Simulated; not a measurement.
# ScPd3: response to strain

ScPd3 is deformed so: equal xx and yy strain of -1 %. What stress and forces result, by LAPW, PAW and all-electron datasets made for the crystal?

Program: an electronic-structure code. Level of theory: DFT PBEsol, scalar-relativistic. These are calculated values, not measurements.

### Step 1. Starting point

Symmetry: Pm-3m, No. 221, cubic system. Conventional cell: a = 3.969 Å, b = 3.969 Å, c = 3.969 Å, α = 90.00°, β = 90.00°, γ = 90.00°. Around Sc (site symmetry m-3m) lie 12 Pd at 2.81 Å. Pd (site symmetry 4/mmm) is surrounded by 4 Sc at 2.81 Å and 8 Pd at 2.81 Å.

As a file:

```cif
data_structure
_symmetry_space_group_name_H-M 'Pm-3m'
_symmetry_Int_Tables_number 221
_cell_length_a 3.9690
_cell_length_b 3.9690
_cell_length_c 3.9690
_cell_angle_alpha 90.000
_cell_angle_beta 90.000
_cell_angle_gamma 90.000
_cell_volume 62.52
loop_
_atom_site_label
_atom_site_type_symbol
_atom_site_symmetry_multiplicity
_atom_site_Wyckoff_symbol
_atom_site_fract_x
_atom_site_fract_y
_atom_site_fract_z
_atom_site_occupancy
Sc1 Sc 1 a 0.00000 0.00000 0.00000 1
Pd1 Pd 3 c 0.00000 0.50000 0.50000 1
```

The file gives the conventional cell by its symmetry; the runs use the cell typed in the input.

Atoms are numbered in the order of the input: Sc1, Pd2, Pd3, Pd4.

### Step 2. After the deformation

Space group Pm-3m before, P4/mmm after.

### Step 3. Full-potential LAPW

File input.yaml:

```yaml
crystal:
  lattice:
    - [3.92931, 0.0, 0.0]
    - [0.0, 3.92931, 0.0]
    - [0.0, 0.0, 3.969]
  atoms:
    - { symbol: Sc, position: [0.0, 0.0, 0.0] }
    - { symbol: Pd, position: [0.0, 0.5, 0.5] }
    - { symbol: Pd, position: [0.5, 0.0, 0.5] }
    - { symbol: Pd, position: [0.5, 0.5, 0.0] }
kpoints:
  mp_grid: { grid: [8, 8, 8] }
  band_path:
    path:
      - [0.0, 0.0, 0.0]
      - [0.0, 0.5, 0.0]
      - [0.5, 0.5, 0.0]
      - [0.0, 0.0, 0.0]
      - [0.0, 0.0, 0.5]
      - [0.0, 0.5, 0.5]
      - [0.5, 0.5, 0.5]
      - [0.0, 0.0, 0.5]
      - [0.0, 0.5, 0.0]
    npoints: 5
scf:
  occupations: { method: fermi_dirac, width: 0.05 }
hamiltonian:
  xc: pbesol
  pseudopotentials: { kind: all_electron, lapw: { basis_error: 0.001 } }
output:
  forces: true
  stress: true
  eigenvalues: true
```

Launch:

```sh
$ dft run input.yaml --threads 1 --pin off --max-ram 4096MiB --backend cpu --events-out ev --progress --plain --runs-dir out
```

Output, shortened:

```text
LAPW: plane waves up to 8.276 Å⁻¹, error target 1.0e-3 eV per atom; small_component_spin mean_spin; Sc in spheres of 1.389 Å, 11 of its electrons in bands, Dirac shells []; Pd in spheres of 1.389 Å, 28 of its electrons in bands, Dirac shells []
[...]
Pseudopotentials: kind: all_electron
Pseudopotential: Sc, LAPW, valence charge 11, Koelling and Harmon's equation, gaussian nucleus
Pseudopotential: Pd, LAPW, valence charge 28, Koelling and Harmon's equation, gaussian nucleus
Functional definition: PBEsol
[...]
Crystal: 4 atoms, lattice volume = 61.279 Å³
Basis set: ecut = 260.93368263054344 eV, 595 PW (Γ), exchange–correlation at level 2
Bands: 57, of which v1, the nominal top of the filled ones, is band 48 counted from 1 (47 counted from 0)
Symmetry: 16 space group operations
Space group: P4/mmm (ITA 123), of the structure as read, at distance tolerance 3.9e-5 Å
k-points: 75 of 512
[...]
SCF iter   1: F=—  HF=-432504.553087 eV  |F-HF|=—  |Δ(HF+E_count)|=         —  Δρ=1.29e-1  dr2=2.30e1  ethr=2.41e-2  ⟨swp⟩=2.0  Hψ=26625  notcnv=0
[...]
the basis was enlarged: its passes take 749.6 KiB over the memory plan, 1 of 1 planned eigensolver slots
[...]
SCF iter  12: F=-432496.089693 eV  HF=-432496.089693 eV  |F-HF|=8.96e-9  |Δ(HF+E_count)|=   6.25e-7  Δρ=4.95e-6  dr2=1.92e-8  ethr=2.01e-9  ⟨swp⟩=2.0  Hψ=12580  notcnv=0
[...]
NSCF: frozen V_eff on 41 k-points
SCF converged after 12 iterations
Free energy (F): -432496.089693 eV
[...]
E sigma→0 (E₀):  -432496.078733 eV
Entropy (-TS):   -0.021921 eV (-5.480 meV/atom)
Fermi energy:    19.461895 eV
[...]
--- Forces (eV/Å), atoms counted from 1 ---
  atom   1  Sc    -0.00000000    -0.00000000     0.00000000
  atom   2  Pd     0.00000000     0.00000000     0.00000000
  atom   3  Pd    -0.00000000     0.00000000     0.00000000
  atom   4  Pd    -0.00000000     0.00000000     0.00000000
[...]
--- Stress (GPa, compression-positive) ---
        0.259623       0.000000       0.000000
        0.000000       0.259623       0.000000
        0.000000       0.000000      -0.700338
  P = ⅓ Tr σ = -0.0604 GPa (-0.604 kbar)
--- Band table (eV; the first three rows and the last of 75) ---
[...]
```

Run time: 2.4 min. Hardware: 1 thread of Arm Neoverse V1, shared host; peak memory 0.83 GiB.

Read from it: pressure -0.06 GPa; no gap.

### Step 4. Frozen-core PAW

File input.yaml:

```yaml
crystal:
  lattice:
    - [3.92931, 0.0, 0.0]
    - [0.0, 3.92931, 0.0]
    - [0.0, 0.0, 3.969]
  atoms:
    - { symbol: Sc, position: [0.0, 0.0, 0.0] }
    - { symbol: Pd, position: [0.0, 0.5, 0.5] }
    - { symbol: Pd, position: [0.5, 0.0, 0.5] }
    - { symbol: Pd, position: [0.5, 0.5, 0.0] }
kpoints:
  mp_grid: { grid: [8, 8, 8] }
scf:
  occupations: { method: fermi_dirac, width: 0.05 }
hamiltonian:
  xc: pbesol
  pseudopotentials: { kind: paw }
output:
  forces: true
  stress: true
  eigenvalues: true
  efg: { contact_densities: true }
```

Launch:

```sh
$ dft run input.yaml --threads 1 --pin off --max-ram 4096MiB --backend cpu --events-out ev --progress --plain --runs-dir out
```

Output, shortened:

```text
Pd: output.efg is read without spin–orbit coupling, which moves field gradients at and beside such atoms by some per cent and up to a factor of two; PAW files take it under magnetization.noncollinear and magnetization.spin_orbit
[...]
Pseudopotentials: kind: paw
Pseudopotential: Sc, paw, valence charge 11, recommended cutoff 420 eV (normal)
Pseudopotential: Pd, paw, valence charge 18, recommended cutoff 420 eV (normal)
Functional definition: PBEsol
[...]
Crystal: 4 atoms, lattice volume = 61.279 Å³
Basis set: ecut = 420 eV, 1213 PW (Γ), exchange–correlation on 54×54×54 points (8 copies of the dense FFT grid, shifted against one another)
Bands: 39, of which v1, the nominal top of the filled ones, is band 33 counted from 1 (32 counted from 0)
Symmetry: 16 space group operations
Space group: P4/mmm (ITA 123), of the structure as read, at distance tolerance 3.9e-5 Å
k-points: 75 of 512
[...]
--- Stress (GPa, compression-positive) ---
        0.274171       0.000000       0.000000
        0.000000       0.274171       0.000000
        0.000000       0.000000      -0.685392
  P = ⅓ Tr σ = -0.0457 GPa (-0.457 kbar)
--- PAW observables at the nuclei: V_zz in 10²¹ V/m², potentials from the cell's mean, atoms counted from 1 ---
  atom   1  Sc V_zz =    +0.014955   η = 0.0000   by run symmetry: allowed
            electrostatic potential = -2378.572660 V   contact ρ = 48432.721847 e/Å³
  atom   2  Pd V_zz =    -7.044095   η = 0.0160   by run symmetry: allowed
            electrostatic potential = -7253.639298 V   contact ρ = 864361.323878 e/Å³
  atom   3  Pd V_zz =    -7.044095   η = 0.0160   by run symmetry: allowed
            electrostatic potential = -7253.639298 V   contact ρ = 864361.323878 e/Å³
  atom   4  Pd V_zz =    -7.357047   η = 0.0000   by run symmetry: allowed
            electrostatic potential = -7253.628193 V   contact ρ = 864361.493917 e/Å³
--- Band table (eV; the first three rows and the last of 75) ---
[...]
```

Wall time 11 s (1 thread of Arm Neoverse V1, shared host); peak memory 0.45 GiB.

In short: pressure -0.05 GPa; no gap; Vzz Sc1 0.01 (η = 0.00), Pd2 -7.04 (η = 0.02), Pd4 -7.36 (η = 0.00) (10²¹ V/m²).

### Step 5. All-electron PAW on datasets made for the crystal

Changes to input.yaml since step 4:

```diff
@@ -16,3 +16,3 @@
   xc: pbesol
-  pseudopotentials: { kind: paw }
+  pseudopotentials: { kind: all_electron, datasets: crystal }
 output:
```

Launch:

```sh
$ dft run input.yaml --threads 1 --pin off --max-ram 4096MiB --backend cpu --events-out ev --progress --plain --runs-dir out
```

Output, shortened:

```text
[...]
band count auto-derived: 41 (N_el = 65.0; filled up to band 33; 39 by the electrons, moments and atoms)
Pd: output.efg is read without spin–orbit coupling, which moves field gradients at and beside such atoms by some per cent and up to a factor of two; PAW files take it under magnetization.noncollinear and magnetization.spin_orbit
[...]
Pseudopotentials: kind: all_electron
Pseudopotential: Sc, paw, valence charge 11, recommended cutoff 260 eV (normal), Koelling and Harmon's equation, gaussian nucleus
Pseudopotential: Pd, paw, valence charge 18, recommended cutoff 260 eV (normal), Koelling and Harmon's equation, gaussian nucleus
Functional definition: PBEsol
[...]
Crystal: 4 atoms, lattice volume = 61.279 Å³
Basis set: ecut = 260 eV, 595 PW (Γ), exchange–correlation on 48×48×48 points (8 copies of the dense FFT grid, shifted against one another)
[...]
--- Stress (GPa, compression-positive) ---
        0.259355       0.000000       0.000000
        0.000000       0.259355       0.000000
        0.000000       0.000000      -0.700378
  P = ⅓ Tr σ = -0.0606 GPa (-0.606 kbar)
--- PAW observables at the nuclei: V_zz in 10²¹ V/m², potentials from the cell's mean, atoms counted from 1 ---
  atom   1  Sc V_zz =    +0.023619   η = 0.0000   by run symmetry: allowed
            electrostatic potential = -2377.143948 V   contact ρ = 48478.078052 e/Å³
  atom   2  Pd V_zz =    -6.912994   η = 0.0156   by run symmetry: allowed
            electrostatic potential = -7251.828249 V   contact ρ = 864363.027706 e/Å³
  atom   3  Pd V_zz =    -6.912994   η = 0.0156   by run symmetry: allowed
            electrostatic potential = -7251.828250 V   contact ρ = 864363.027710 e/Å³
  atom   4  Pd V_zz =    -7.217510   η = 0.0000   by run symmetry: allowed
            electrostatic potential = -7251.816933 V   contact ρ = 864363.204786 e/Å³
--- Band table (eV; the first three rows and the last of 75) ---
[...]
```

Run time: 51 s. Hardware: 1 thread of Arm Neoverse V1, shared host; peak memory 0.92 GiB.

Result: pressure -0.06 GPa; no gap; Vzz Sc1 0.02 (η = 0.00), Pd2 -6.91 (η = 0.02), Pd4 -7.22 (η = 0.00) (10²¹ V/m²).

### Step 6. Side by side

Stress (GPa, compression positive):

```
          method    xx    yy     zz    yz    xz    xy
            LAPW  0.26  0.26  -0.70  0.00  0.00  0.00
             PAW  0.27  0.27  -0.69  0.00  0.00  0.00
crystal datasets  0.26  0.26  -0.70  0.00  0.00  0.00
```

```
          method  pressure (GPa)  Vzz Sc1 (10²¹ V/m²)  Vzz Pd2 (10²¹ V/m²)  Vzz Pd4 (10²¹ V/m²)  SCF cycles, by the record's count
            LAPW           -0.06                    –                    –                    –                                 12
             PAW           -0.05                 0.01                -7.04                -7.36                                  6
crystal datasets           -0.06                 0.02                -6.91                -7.22                                 13
```

### Step 7. What came out

```
                                 quantity                                              value
                                 pressure  LAPW -0.06, PAW -0.05, crystal datasets -0.06 GPa
largest shear or deviatoric stress (LAPW)                                           0.64 GPa
```

What this shows: The largest part of the stress beyond the pressure is 0.64 GPa in size, in the zz component; the atoms are carried along and not relaxed. No run of the undeformed cell stands beside it, so pressure and stress hold what the given cell had before the change, as far as its symmetry allows. PAW: stress within 0.02 GPa of LAPW. Crystal datasets: stress within 0.01 GPa of LAPW.
